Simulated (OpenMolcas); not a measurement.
**Tc²⁺ among point charges: CASSCF and CASPT2 levels and susceptibility**

Aim: the splitting of the states of Tc²⁺ in the field of 6 point charges, its lowest levels with spin-orbit coupling and its magnetic susceptibility.

The numbers are computed with OpenMolcas 26.06 (state-averaged CASSCF and CASPT2, spin-orbit coupling by RASSI with atomic mean-field integrals), except any that are marked as measured or tabulated.

### Step 1. What is computed

```
Species                           : Tc²⁺ (technetium, Z = 43, 41 electrons)
Basis                             : ANO-RCC-VDZP [6s5p3d1f], 43 functions
Scalar Hamiltonian                : DKH2, point nucleus
Inactive shells                   : 1s 2s 2p 3s 3p 3d 4s 4p
Active space                      : 5 electrons in 5 orbitals (4d)
Some configurations of this space : 4d⁵
Orbitals                          : optimised for each spin and parity, averaged over all roots
```

Outer shells as boxes (Hund's rule):

4d5
```
4d [↑ ][↑ ][↑ ][↑ ][↑ ]
```

The ion sits among 6 point charges of -1 e arranged as a trigonal prism (D3h), 2.14 Å from the ion, with a polar angle of 42.2° against the regular 49.1°.

Each step is its own input file, run in one work folder so that later steps find the files of earlier ones. Labels, J, g values, rates, χT and fits are worked out afterwards by a script from the matrices that RASSI stores.

### Step 2. One- and two-electron integrals

File a.inp:

```
&GATEWAY
Coord
1

Tc 0.0 0.0 0.0
Basis=ANO-RCC-VDZP
Group=NoSym
NoMove
AngMom=0.0 0.0 0.0
AMFI
XField
6 Angstrom 0
1.438201 0.000000 1.584669 -1.000000
-0.719101 1.245519 1.584669 -1.000000
-0.719101 -1.245519 1.584669 -1.000000
1.438201 0.000000 -1.584669 -1.000000
-0.719101 1.245519 -1.584669 -1.000000
-0.719101 -1.245519 -1.584669 -1.000000
&SEWARD
```

Started as:

```sh
> OMP_NUM_THREADS=1 MOLCAS_MEM=1689 MOLCAS_PROJECT=a pymolcas a.inp > a.log
```

Log:

```text
Basis set label: TC.ANO-RCC...6S5P3D1F.

      Electronic valence basis set:
      ------------------
      Associated Effective Charge  43.000000 au
      Associated Actual Charge     43.000000 au
      Nuclear Model: Point charge

      Shell  nPrim  nBasis  Cartesian Spherical Contaminant
         s      21       6        X
         p      18       5        X
         d      13       3                 X
         f       6       1                 X
                  Relativistic Douglas-Kroll-Hess integrals:
                    - DKH order of Hamiltonian: 2
                    - DKH order of Properties : 0
                  Atomic mean-field integrals
```

### Step 3. CASSCF: sextets, 1 root

File a.inp:

```
&RASSCF
FileOrb=start.orb
Symmetry=1
Spin=6
nActEl=5 0 0
Inactive=18
Ras2=5
CIRoot=1 1 1
SDav=1
CIMx=300
Iter=120 100
PrWF=0.3
OrbListing=Nothing
MaxOrb=0
>>> COPY $Project.JobIph JOB001
```

start.orb holds the contracted functions of the basis, ordered by shell, or the orbitals of the step before.

Log, shortened:

```text
[...]
      Number of active orbitals                  5
[...]
      Spin quantum number                      2.5
[...]
      Active orbitals                            5
[...]
      Number of CSFs                             1
      Number of root(s) required                 1
[...]
      Convergence after 12 iterations
[...]
      Natural orbitals and occupation numbers for root  1
      sym 1:   1.000000   1.000000   1.000000   1.000000   1.000000
::    RASSCF root number  1 Total energy:  -4284.74445159
```

### Step 4. CASSCF: quartets, 24 roots

File a.inp:

```
&RASSCF
FileOrb=start.orb
Symmetry=1
Spin=4
nActEl=5 0 0
Inactive=18
Ras2=5
CIRoot=24 24 1
SDav=24
CIMx=300
Iter=120 100
PrWF=0.3
OrbListing=Nothing
MaxOrb=0
>>> COPY $Project.JobIph JOB002
```

Log, shortened:

```text
[...]
      Number of active orbitals                  5
[...]
      Spin quantum number                      1.5
[...]
      Active orbitals                            5
[...]
      Number of CSFs                            24
      Number of root(s) required                24
[...]
      Convergence after 10 iterations
[...]
      Natural orbitals and occupation numbers for root  1
      sym 1:   1.280918   0.719082   0.999302   0.323985   1.676713
      Natural orbitals and occupation numbers for root  2
      sym 1:   1.280920   0.323987   1.676711   0.719080   0.999302
      Natural orbitals and occupation numbers for root  3
      sym 1:   1.382309   0.617691   1.000000   0.617693   1.382307
::    RASSCF root number  1 Total energy:  -4284.65831404
::    RASSCF root number  2 Total energy:  -4284.65831404
::    RASSCF root number  3 Total energy:  -4284.65409847
[...]
::    RASSCF root number 21 Total energy:  -4284.54204835
::    RASSCF root number 22 Total energy:  -4284.54204834
::    RASSCF root number 23 Total energy:  -4284.54187646
::    RASSCF root number 24 Total energy:  -4284.54175207
```

### Step 5. Reference wave functions, doublets, 75 roots

File a.inp:

```
&RASSCF
FileOrb=start.orb
Symmetry=1
Spin=2
nActEl=5 0 0
Inactive=18
Ras2=5
CIRoot=75 75 1
SDav=75
CIMx=300
Iter=120 100
PrWF=0.3
OrbListing=Nothing
MaxOrb=0
>>> COPY $Project.JobIph JOB003
```

Started as:

```sh
> OMP_NUM_THREADS=1 MOLCAS_MEM=1689 MOLCAS_PROJECT=a pymolcas a.inp > a.log
```

Log, shortened:

```text
[...]
      Number of active orbitals                  5
[...]
      Spin quantum number                      0.5
[...]
      Active orbitals                            5
[...]
      Number of CSFs                            75
      Number of root(s) required                75
[...]
      Convergence after  8 iterations
[...]
      Natural orbitals and occupation numbers for root  1
      sym 1:   0.178792   0.971521   1.862143   0.179147   1.808396
      Natural orbitals and occupation numbers for root  2
      sym 1:   1.808398   0.179147   1.862141   0.178792   0.971521
      Natural orbitals and occupation numbers for root  3
      sym 1:   1.282987   0.574164   1.285702   0.574162   1.282986
::    RASSCF root number  1 Total energy:  -4284.61541692
::    RASSCF root number  2 Total energy:  -4284.61541691
::    RASSCF root number  3 Total energy:  -4284.60746595
[...]
::    RASSCF root number 27 Total energy:  -4284.57347346
::    RASSCF root number 28 Total energy:  -4284.56662212
::    RASSCF root number 29 Total energy:  -4284.56145904
::    RASSCF root number 30 Total energy:  -4284.55730588
```

### Step 6. State interaction with spin-orbit coupling

File a.inp:

```
&RASSI
NrOfJobIphs=3 1 24 75
1
1 2 3 4 5 6 7 8 9 10 11 12 13 14 15 16 17 18 19 20 21 22 23 24
1 2 3 4 5 6 7 8 9 10 11 12 13 14 15 16 17 18 19 20 21 22 23 24 25 26 27
28 29 30 31 32 33 34 35 36 37 38 39 40 41 42 43 44 45 46 47 48 49 50 51
52 53 54 55 56 57 58 59 60 61 62 63 64 65 66 67 68 69 70 71 72 73 74 75
IphNames
JOB001
JOB002
JOB003
EJob
SpinOrbit
DIPRint=1.0
SOCoupling=1000.0
Subsets=2
Property=9
'ANGMOM' 1 'ANGMOM' 2 'ANGMOM' 3 'MLTPL  1' 1 'MLTPL  1' 2 'MLTPL  1' 3
'AMFI' 1 'AMFI' 2 'AMFI' 3
SOProperty=3
'ANGMOM' 1 'ANGMOM' 2 'ANGMOM' 3
```

Log:

```text
SPIN-FREE ENERGIES:
  (Shifted by EMIN (a.u.) =      -4284.7444515945)

 SF State       Relative EMIN(au)   Rel lowest level(eV)    D:o, cm**(-1)      L_eff

     1             0.0000000000        0.0000000000              0.0000         0.0
     2             0.0861375525        2.3439222113          18905.0076         2.9
     3             0.0861375556        2.3439222958          18905.0083         2.9
     4             0.0903531278        2.4586338586          19830.2194         3.8
     5             0.0905951245        2.4652189236          19883.3315         3.8
     6             0.0987164383        2.6862111317          21665.7539         3.5
     7             0.0987164383        2.6862111317          21665.7539         3.5
     8             0.1043899257        2.8405945887          22910.9405         3.9
     9             0.1108307543        3.0158584641          24324.5390         4.0
    10             0.1108307543        3.0158584641          24324.5390         4.0
    11             0.1188213682        3.2332941434          26078.2760         2.7
    12             0.1188213772        3.2332943887          26078.2780         2.7
    13             0.1230260692        3.3477098879          27001.1012         2.6
    14             0.1230260692        3.3477098879          27001.1012         2.6
    15             0.1281517589        3.4871870083          28126.0600         1.0
    26             0.1290346782        3.5112124683          28319.8384         5.0
    27             0.1290346796        3.5112125049          28319.8387         5.0
    28             0.1369856416        3.7275692033          30064.8732         5.5
    29             0.1372124203        3.7337401659          30114.6454         5.5
    30             0.1399288088        3.8076568634          30710.8237         5.5
    31             0.1399288094        3.8076568797          30710.8239         5.5
    16             0.1399738163        3.8088815808          30720.7017         2.0
    32             0.1409292626        3.8348805986          30930.3980         5.4
    17             0.1449694175        3.9448188143          31817.1095         2.1
    18             0.1449694239        3.9448189870          31817.1109         2.1
    33             0.1487400778        4.0474237084          32644.6738         5.7
    34             0.1487400778        4.0474237084          32644.6738         5.7
    35             0.1501404551        4.0855299152          32952.0210         2.8
    36             0.1501404697        4.0855303135          32952.0243         2.8
    37             0.1512990006        4.1170555430          33206.2924         5.8
    38             0.1512990006        4.1170555430          33206.2924         5.8
    39             0.1518576012        4.1322558400          33328.8910         3.7
    40             0.1521047546        4.1389812261          33383.1349         3.7
    41             0.1577457328        4.2924800630          34621.1865         5.9
    42             0.1577470237        4.2925151901          34621.4699         5.9
    43             0.1634536000        4.4477990422          35873.9186         3.7
    44             0.1634536020        4.4477990986          35873.9191         3.7
    45             0.1655570416        4.5050366051          36335.5707         3.2
    46             0.1655570416        4.5050366051          36335.5707         3.2
    47             0.1679984691        4.5714712311          36871.4021         1.9
Eigenvalues of complex Hamiltonian:
   -----------------------------------
  (Shifted by EMIN (a.u.) =      -4284.7444515945)

 SO State       Relative EMIN(au)   Rel lowest level(eV)    D:o, cm**(-1)     J-value

     1            -0.0006705011        0.0000000000              0.0000         1.2
     2            -0.0006705011        0.0000000000              0.0000         1.2
     3            -0.0006307346        0.0010821012              8.7277         2.1
     4            -0.0006307346        0.0010821012              8.7277         2.1
     5            -0.0006115959        0.0016028924             12.9282         2.5
     6            -0.0006115959        0.0016028924             12.9282         2.5
     7             0.0823135287        2.2581104851          18212.8893         2.7
     8             0.0823135287        2.2581104851          18212.8893         2.7
     9             0.0844647467        2.3166481111          18685.0271         3.0
    10             0.0844647467        2.3166481111          18685.0271         3.0
    11             0.0861620356        2.3628336951          19057.5390         3.2
    12             0.0861620356        2.3628336951          19057.5390         3.2
    13             0.0877211130        2.4052583507          19399.7169         3.1
    14             0.0877211130        2.4052583507          19399.7169         3.1
    15             0.0887100667        2.4321691535          19616.7672         2.7
    16             0.0887100667        2.4321691535          19616.7672         2.7
    17             0.0890105860        2.4403466988          19682.7235         2.7
    18             0.0890105860        2.4403466988          19682.7235         2.7
    19             0.0897048944        2.4592397924          19835.1066         2.8
    20             0.0897048944        2.4592397924          19835.1066         2.8
    21             0.0907093150        2.4865714702          20055.5514         2.7
    22             0.0907093150        2.4865714702          20055.5514         2.7
    23             0.0964035734        2.6415201352          21305.2967         3.4
    24             0.0964035734        2.6415201352          21305.2967         3.4
    25             0.0978568221        2.6810650459          21624.2479         3.9
    26             0.0978568221        2.6810650459          21624.2479         3.9
    27             0.0990081826        2.7123951630          21876.9424         4.0
    28             0.0990081826        2.7123951630          21876.9424         4.0
    29             0.0998857260        2.7362743342          22069.5409         3.5
    30             0.0998857260        2.7362743342          22069.5409         3.5
    31             0.1036474347        2.8386356418          22895.1405         4.2
    32             0.1036474347        2.8386356418          22895.1405         4.2
    33             0.1037110605        2.8403669881          22909.1047         3.9
    34             0.1037110605        2.8403669881          22909.1047         3.9
    35             0.1097835570        3.0056080369          24241.8637         2.1
    36             0.1097835570        3.0056080369          24241.8637         2.1
    37             0.1102135550        3.0173088785          24336.2373         1.9
    38             0.1102135550        3.0173088785          24336.2373         1.9
    39             0.1103588432        3.0212623725          24368.1244         2.5
    40             0.1103588432        3.0212623725          24368.1244         2.5
    41             0.1104623514        3.0240789721          24390.8418         2.4
Weights of the five most important spin-orbit-free states for each spin-orbit state.

 SO State  Total energy (au)           Spin-free states, spin, and weights
 -------------------------------------------------------------------------------------------------------
    1        -0.000671       1 2.5  0.9938    2 1.5  0.0019    3 1.5  0.0019   18 1.5  0.0011   17 1.5  0.0011
    2        -0.000671       1 2.5  0.9938    2 1.5  0.0019    3 1.5  0.0019   18 1.5  0.0011   17 1.5  0.0011
    3        -0.000631       1 2.5  0.9946   15 1.5  0.0018    2 1.5  0.0011    3 1.5  0.0011   18 1.5  0.0007
    4        -0.000631       1 2.5  0.9946   15 1.5  0.0018    2 1.5  0.0011    3 1.5  0.0011   18 1.5  0.0007
    5        -0.000612       1 2.5  0.9950   15 1.5  0.0027    3 1.5  0.0007    2 1.5  0.0007   17 1.5  0.0005
    6        -0.000612       1 2.5  0.9950   15 1.5  0.0027    3 1.5  0.0007    2 1.5  0.0007   17 1.5  0.0005
    7         0.082314       2 1.5  0.4698    3 1.5  0.4698    7 1.5  0.0077    6 1.5  0.0077   26 0.5  0.0058
    8         0.082314       2 1.5  0.4698    3 1.5  0.4698    7 1.5  0.0077    6 1.5  0.0077   26 0.5  0.0058
    9         0.084465       2 1.5  0.4793    3 1.5  0.4793    7 1.5  0.0087    6 1.5  0.0087    4 1.5  0.0040
   10         0.084465       2 1.5  0.4793    3 1.5  0.4793    7 1.5  0.0087    6 1.5  0.0087    4 1.5  0.0040
   11         0.086162       3 1.5  0.4877    2 1.5  0.4877    7 1.5  0.0056    6 1.5  0.0056   36 0.5  0.0014
   12         0.086162       3 1.5  0.4877    2 1.5  0.4877    7 1.5  0.0056    6 1.5  0.0056   36 0.5  0.0014
```

These steps took 19 s in all on 1 thread, shared host.

Spin-free states, with their symmetry labels:

```csv
state,degeneracy,E (cm-1),free-ion L (%)
6A1,1,0,S (100)
4E,2,18905,G (52)
4A2,1,19830,G (82)
4A1,1,19883,G (82)
4E,2,21666,G (73)
4A1,1,22911,G (100)
4E,2,24325,G (100)
4E,2,26078,D (54)
4E,2,27001,D (73)
4A2,1,28126,P (100)
2E,2,28320,I (54)
2A1,1,30065,I (73)
2A2,1,30115,I (73)
2E,2,30711,I (80)
4A1,1,30721,D (100)
2A1,1,30930,I (78)
4E,2,31817,P (61)
2E,2,32645,I (83)
2E,2,32952,F (47)
2E,2,33206,I (93)
2A1,1,33329,F (54)
2A2,1,33383,F (54)
doublet,2,34621,I (100)
2E,2,35874,D (37)
```

With spin-orbit coupling:

```csv
E (cm-1),Degeneracy,Label,2S+1,g
0.0,2,E1/2,6,0.00 0.00 10.00
8.7,2,E3/2,6,0.00 0.00 6.00
12.9,2,E1/2,6,2.00 6.00 6.00
18213,2,E1/2,4,0.00 0.00 7.89
18685,2,E3/2,4,0.00 0.00 3.91
19058,2,E1/2,4,0.03 0.37 0.37
19400,2,E1/2,4,0.24 0.24 4.00
19617,2,E3/2,4,0.00 0.00 11.92
19683,2,E1/2,4,1.19 1.19 7.65
19835,2,E1/2,4,1.19 1.19 3.71
20056,2,E3/2,4,0.00 0.00 0.04
21305,2,E1/2,4,0.01 0.01 9.90
21624,2,E1/2,4,0.02 0.02 5.95
21877,2,E3/2,4,0.00 0.00 1.99
22070,2,E1/2,4,0.02 0.02 1.97
22895,2,E1/2,4,1.98 3.70 3.70
22909,2,E3/2,4,0.00 0.00 5.97
24242,2,E1/2,4,0.03 0.03 2.01
24336,2,E1/2,4,0.00 0.00 13.93
24368,2,E1/2,4,0.04 0.04 5.98
24391,2,E3/2,4,0.00 0.00 9.95
25808,2,E3/2,4,0.00 0.00 4.12
25863,2,E1/2,4,0.00 0.00 7.96
25896,2,E1/2,4,0.65 2.27 2.27
```

The table of states holds 24 of 66 computed; the rest, higher up, is left out. Labels of spin-orbit levels are those of the rotation subgroup (D3 for D3h). Principal g values are given for doublets only; a zero marks a field direction without first-order Zeeman splitting.

Powder χT (cm³ K/mol): 3.52 at 2 K, 3.96 at 5 K, 4.23 at 10 K, 4.34 at 20 K, 4.37 at 50 K, 4.38 at 100 K, 4.38 at 150 K, 4.38 at 200 K, 4.38 at 250 K, 4.38 at 300 K.

(Continued in part 2 of 2.)
